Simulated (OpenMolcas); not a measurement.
# Pr²⁺ among point charges: CASSCF levels and susceptibility, part 2 of 2

How does a field of 2 point charges split the states of Pr²⁺, and what χT follows?

OpenMolcas 26.06; ANO-RCC-VDZP, DKH2, active space 3 electrons in 7 orbitals (4f), orbitals: highest spin of each parity. Surroundings: 2 point charges of -1 e arranged as a linear pair (D∞h), 3.12 Å from the ion.

### 5 RASSI: spin-orbit coupling between the states

File a.inp:

```
&RASSI
NrOfJobIphs=2 35 96
1 2 3 4 5 6 7 8 9 10 11 12 13 14 15 16 17 18 19 20 21 22 23 24 25 26 27
28 29 30 31 32 33 34 35
1 2 3 4 5 6 7 8 9 10 11 12 13 14 15 16 17 18 19 20 21 22 23 24 25 26 27
28 29 30 31 32 33 34 35 36 37 38 39 40 41 42 43 44 45 46 47 48 49 50 51
52 53 54 55 56 57 58 59 60 61 62 63 64 65 66 67 68 69 70 71 72 73 74 75
76 77 78 79 80 81 82 83 84 85 86 87 88 89 90 91 92 93 94 95 96
IphNames
JOB001
JOB002
EJob
SpinOrbit
DIPRint=1.0
SOCoupling=1000.0
Subsets=2
Property=9
'ANGMOM' 1 'ANGMOM' 2 'ANGMOM' 3 'MLTPL  1' 1 'MLTPL  1' 2 'MLTPL  1' 3
'AMFI' 1 'AMFI' 2 'AMFI' 3
SOProperty=3
'ANGMOM' 1 'ANGMOM' 2 'ANGMOM' 3
```

What it wrote:

```text
SPIN-FREE ENERGIES:
  (Shifted by EMIN (a.u.) =      -9229.8889074876)

 SF State       Relative EMIN(au)   Rel lowest level(eV)    D:o, cm**(-1)      L_eff

     1             0.0000000000        0.0000000000              0.0000         6.0
     2             0.0000000000        0.0000000000              0.0000         6.0
     3             0.0008903784        0.0242284303            195.4155         6.0
     4             0.0008903784        0.0242284303            195.4155         6.0
     5             0.0013118271        0.0356966330            287.9128         6.0
     6             0.0013118271        0.0356966330            287.9128         6.0
     7             0.0015852013        0.0431355248            347.9115         6.0
     8             0.0015852013        0.0431355248            347.9115         6.0
     9             0.0018052084        0.0491222240            396.1975         6.0
    10             0.0018052084        0.0491222240            396.1975         6.0
    11             0.0019631694        0.0534205615            430.8659         6.0
    12             0.0019631694        0.0534205615            430.8659         6.0
    13             0.0020218885        0.0550183901            443.7532         6.0
    14             0.0569198425        1.5488678205          12492.4615         3.0
    36             0.0569369256        1.5493326732          12496.2107         5.0
    37             0.0569654131        1.5501078572          12502.4630         5.0
    38             0.0569654131        1.5501078572          12502.4630         5.0
    39             0.0570482617        1.5523622837          12520.6462         5.0
    40             0.0570482617        1.5523622837          12520.6462         5.0
    41             0.0571559712        1.5552932099          12544.2857         5.0
    42             0.0571559712        1.5552932099          12544.2857         5.0
    43             0.0571639946        1.5555115368          12546.0466         5.0
    44             0.0571639946        1.5555115368          12546.0466         5.0
    45             0.0572438957        1.5576857559          12563.5829         5.0
    46             0.0572438957        1.5576857559          12563.5829         5.0
    15             0.0573704971        1.5611307557          12591.3687         3.0
    16             0.0573704971        1.5611307557          12591.3687         3.0
    17             0.0584244841        1.5898112028          12822.6921         0.0
    18             0.0584357003        1.5901164125          12825.1538         3.0
    19             0.0584357003        1.5901164125          12825.1538         3.0
    20             0.0601431696        1.6365790185          13199.9000         3.0
    21             0.0601431696        1.6365790185          13199.9000         3.0
    47             0.0745960361        2.0298615516          16371.9375         4.0
    48             0.0747716927        2.0346414106          16410.4897         4.0
    49             0.0747716927        2.0346414106          16410.4897         4.0
    50             0.0753045798        2.0491420059          16527.4449         4.0
    51             0.0753045798        2.0491420059          16527.4449         4.0
    52             0.0761767567        2.0728751501          16718.8656         4.0
    53             0.0761767567        2.0728751501          16718.8656         4.0
    54             0.0773321992        2.1043163413          16972.4559         4.0
Eigenvalues of complex Hamiltonian:
   -----------------------------------
  (Shifted by EMIN (a.u.) =      -9229.8889074876)

 SO State       Relative EMIN(au)   Rel lowest level(eV)    D:o, cm**(-1)     J-value

     1            -0.0123002294        0.0000000000              0.0000         1.7
     2            -0.0123002294        0.0000000000              0.0000         1.7
     3            -0.0114257121        0.0237968280            191.9344         3.1
     4            -0.0114257121        0.0237968280            191.9344         3.1
     5            -0.0110146205        0.0349832012            282.1585         3.8
     6            -0.0110146205        0.0349832012            282.1585         3.8
     7            -0.0107496336        0.0421938604            340.3164         4.3
     8            -0.0107496336        0.0421938604            340.3164         4.3
     9            -0.0105980460        0.0463187694            373.5861         4.5
    10            -0.0105980460        0.0463187694            373.5861         4.5
    11            -0.0056350403        0.1813690354           1462.8399         1.9
    12            -0.0056350403        0.1813690354           1462.8399         1.9
    13            -0.0049223496        0.2007623364           1619.2574         3.5
    14            -0.0049223496        0.2007623364           1619.2574         3.5
    15            -0.0044949360        0.2123928521           1713.0639         4.4
    16            -0.0044949360        0.2123928521           1713.0639         4.4
    17            -0.0042123819        0.2200815422           1775.0773         5.0
    18            -0.0042123819        0.2200815422           1775.0773         5.0
    19            -0.0040338030        0.2249409225           1814.2709         5.3
    20            -0.0040338030        0.2249409225           1814.2709         5.3
    21            -0.0039469840        0.2273033867           1833.3255         5.5
    22            -0.0039469840        0.2273033867           1833.3255         5.5
    23             0.0015593608        0.3771386614           3041.8284         2.1
    24             0.0015593608        0.3771386614           3041.8284         2.1
    25             0.0022449713        0.3957950734           3192.3026         3.8
    26             0.0022449713        0.3957950734           3192.3026         3.8
    27             0.0026693880        0.4073440412           3285.4513         4.9
    28             0.0026693880        0.4073440412           3285.4513         4.9
    29             0.0029626672        0.4153245750           3349.8186         5.6
    30             0.0029626672        0.4153245750           3349.8186         5.6
    31             0.0031711924        0.4209988336           3395.5846         6.0
    32             0.0031711924        0.4209988336           3395.5846         6.0
    33             0.0033090313        0.4247496211           3425.8367         6.3
    34             0.0033090313        0.4247496211           3425.8367         6.3
    35             0.0033781823        0.4266313155           3441.0136         6.5
    36             0.0033781823        0.4266313155           3441.0136         6.5
    37             0.0091505701        0.5837059901           4707.9063         2.3
    38             0.0091505701        0.5837059901           4707.9063         2.3
    39             0.0098960620        0.6039918579           4871.5229         4.2
    40             0.0098960620        0.6039918579           4871.5229         4.2
    41             0.0103245334        0.6156511590           4965.5615         5.3
Weights of the five most important spin-orbit-free states for each spin-orbit state.

 SO State  Total energy (au)           Spin-free states, spin, and weights
 -------------------------------------------------------------------------------------------------------
    1        -0.012300       2 1.5  0.3977    1 1.5  0.3977    4 1.5  0.0801    3 1.5  0.0801    6 1.5  0.0123
    2        -0.012300       2 1.5  0.3977    1 1.5  0.3977    4 1.5  0.0801    3 1.5  0.0801    6 1.5  0.0123
    3        -0.011426       4 1.5  0.2979    3 1.5  0.2979    5 1.5  0.1471    6 1.5  0.1471    7 1.5  0.0403
    4        -0.011426       4 1.5  0.2979    3 1.5  0.2979    5 1.5  0.1471    6 1.5  0.1471    8 1.5  0.0403
    5        -0.011015       6 1.5  0.2166    5 1.5  0.2166    7 1.5  0.1830    8 1.5  0.1830   10 1.5  0.0762
    6        -0.011015       6 1.5  0.2166    5 1.5  0.2166    8 1.5  0.1830    7 1.5  0.1830   10 1.5  0.0762
    7        -0.010750       9 1.5  0.1926   10 1.5  0.1926    7 1.5  0.1514    8 1.5  0.1514   11 1.5  0.1150
    8        -0.010750       9 1.5  0.1926   10 1.5  0.1926    7 1.5  0.1514    8 1.5  0.1514   11 1.5  0.1150
    9        -0.010598      13 1.5  0.3046   12 1.5  0.2395   11 1.5  0.2395   10 1.5  0.0987    9 1.5  0.0987
   10        -0.010598      13 1.5  0.3046   12 1.5  0.2395   11 1.5  0.2395   10 1.5  0.0987    9 1.5  0.0987
   11        -0.005635       2 1.5  0.3812    1 1.5  0.3812    4 1.5  0.1036    3 1.5  0.1036    5 1.5  0.0120
   12        -0.005635       1 1.5  0.3812    2 1.5  0.3812    4 1.5  0.1036    3 1.5  0.1036    5 1.5  0.0120
```

These steps: 50 s of run time, 1 thread, shared host.

States without spin-orbit coupling:

| state | degeneracy | E (cm-1) | free-ion L (%) |
| --- | --- | --- | --- |
| 4I | 2 | 0 | I (100) |
| 4H | 2 | 195 | I (100) |
| 4Gamma | 2 | 288 | I (100) |
| 4Phi | 2 | 348 | I (100) |
| 4Delta | 2 | 396 | I (100) |
| 4Pi | 2 | 431 | I (100) |
| 4Sigma | 1 | 444 | I (100) |
| 4Sigma | 1 | 12492 | F (100) |
| 2Sigma | 1 | 12496 | H (100) |
| 2Pi | 2 | 12502 | H (100) |
| 2Delta | 2 | 12521 | H (100) |
| 2H | 2 | 12544 | H (100) |
| 2Phi | 2 | 12546 | H (100) |
| 2Gamma | 2 | 12564 | H (100) |
| 4Pi | 2 | 12591 | F (100) |
| 4Sigma | 1 | 12823 | S (100) |
| 4Delta | 2 | 12825 | F (99) |
| 4Phi | 2 | 13200 | F (99) |
| 2Sigma | 1 | 16372 | G (100) |
| 2Pi | 2 | 16410 | G (100) |
| 2Delta | 2 | 16527 | G (100) |
| 2Phi | 2 | 16719 | G (100) |
| 2Gamma | 2 | 16972 | G (100) |
| 2K | 2 | 17981 | K (100) |

With spin-orbit coupling:

| E (cm-1) | Degeneracy | 2S+1 | J | abs mJ (%) | g |
| --- | --- | --- | --- | --- | --- |
| 0.0 | 2 | 4 | 4.50 | 9/2 (100) | 0.00 0.00 6.46 |
| 191.9 | 2 | 4 | 4.50 | 7/2 (100) | 0.00 0.00 5.02 |
| 282.2 | 2 | 4 | 4.50 | 5/2 (100) | 0.00 0.00 3.56 |
| 340.3 | 2 | 4 | 4.50 | 3/2 (100) | 0.00 0.00 2.12 |
| 373.6 | 2 | 4 | 4.50 | 1/2 (100) | 0.70 3.66 3.66 |
| 1463 | 2 | 4 | 5.50 | 11/2 (100) | 0.00 0.00 10.52 |
| 1619 | 2 | 4 | 5.50 | 9/2 (100) | 0.00 0.00 8.70 |
| 1713 | 2 | 4 | 5.50 | 7/2 (100) | 0.00 0.00 6.76 |
| 1775 | 2 | 4 | 5.50 | 5/2 (100) | 0.00 0.00 4.83 |
| 1814 | 2 | 4 | 5.50 | 3/2 (100) | 0.00 0.00 2.91 |
| 1833 | 2 | 4 | 5.50 | 1/2 (100) | 0.97 5.82 5.82 |
| 3042 | 2 | 4 | 6.50 | 13/2 (100) | 0.00 0.00 14.34 |
| 3192 | 2 | 4 | 6.50 | 11/2 (100) | 0.00 0.00 12.22 |
| 3285 | 2 | 4 | 6.50 | 9/2 (100) | 0.00 0.00 10.01 |
| 3350 | 2 | 4 | 6.50 | 7/2 (100) | 0.00 0.00 7.79 |
| 3396 | 2 | 4 | 6.50 | 5/2 (100) | 0.00 0.00 5.57 |
| 3426 | 2 | 4 | 6.50 | 3/2 (100) | 0.00 0.00 3.35 |
| 3441 | 2 | 4 | 6.50 | 1/2 (100) | 1.12 7.77 7.77 |
| 4708 | 2 | 4 | 7.50 | 15/2 (100) | 0.00 0.00 17.99 |
| 4872 | 2 | 4 | 7.50 | 13/2 (100) | 0.00 0.00 15.65 |
| 4966 | 2 | 4 | 7.50 | 11/2 (100) | 0.00 0.00 13.26 |
| 5029 | 2 | 4 | 7.50 | 9/2 (100) | 0.00 0.00 10.85 |
| 5077 | 2 | 4 | 7.50 | 7/2 (100) | 0.00 0.00 8.45 |
| 5116 | 2 | 4 | 7.50 | 5/2 (100) | 0.00 0.00 6.05 |

The table of states holds 24 of 73 computed; the rest, higher up, is left out. Principal g values are given for doublets only; a zero marks a field direction without first-order Zeeman splitting.

Powder χT (cm³ K/mol): 1.31 at 2 K, 1.32 at 5 K, 1.33 at 10 K, 1.36 at 20 K, 1.43 at 50 K, 1.54 at 100 K, 1.60 at 150 K, 1.64 at 200 K, 1.67 at 250 K, 1.70 at 300 K.

Stevens parameters of the J = 9/2 multiplet, 374 cm⁻¹ wide (cm⁻¹): B20 = -6.095e+00, B40 = -1.060e-02, B60 = -1.422e-04.

Orbitals of the lowest block (energies include the constant potential of the surroundings):

| shell | space | energy (hartree) | mean occupation | ⟨r²⟩ (bohr²) |
| --- | --- | --- | --- | --- |
| 1s | inactive | -1549.0968 | 2.000 | 0.000755 |
| 2s | inactive | -253.4674 | 2.000 | 0.0124 |
| 2p | inactive | -226.9485 | 6.000 | 0.00995 |
| 3s | inactive | -56.4883 | 2.000 | 0.0840 |
| 3p | inactive | -47.8528 | 6.000 | 0.0840 |
| 3d | inactive | -35.5578 | 10.000 | 0.0717 |
| 4s | inactive | -12.0571 | 2.000 | 0.437 |
| 4p | inactive | -9.1269 | 6.000 | 0.493 |
| 4d | inactive | -4.7820 | 10.000 | 0.617 |
| 4f | RAS2 |  | 3.000 | 1.51 |
| 5s | inactive | -1.9084 | 2.000 | 2.65 |
| 5p | inactive | -1.1088 | 6.000 | 3.54 |

### 6 Outcome

The summary covers parts 1 to 2.

```
                                            quantity                           value
                                              method                          CASSCF
                              spin-free ground state  4I, 2-fold in its orbital part
first state of the same spin within the active space                  4H at 195 cm⁻¹
                                        lowest level    2-fold, g = 0.00, 0.00, 6.46
                                          next level                      191.9 cm⁻¹
                                         χT at 300 K                  1.70 cm³ K/mol
                           effective moment at 300 K                         3.68 μB
```

In words: The spin-free ground state (4I) comes to 100 % from free-ion I terms and keeps the highest spin of the shell. The doublets rest on orbitals optimised for another spin in at least one step, which raises them against the optimised states. Not all states of the active space went into the spin-orbit step. High states of lower spin are left out of the spin-orbit mixing, and CASSCF puts spin-flip levels too high. Point charges carry no covalency, so the field is a model and not that of real ligands.

The OpenMolcas run behind this took 50 s of wall time on one thread (processor not recorded).
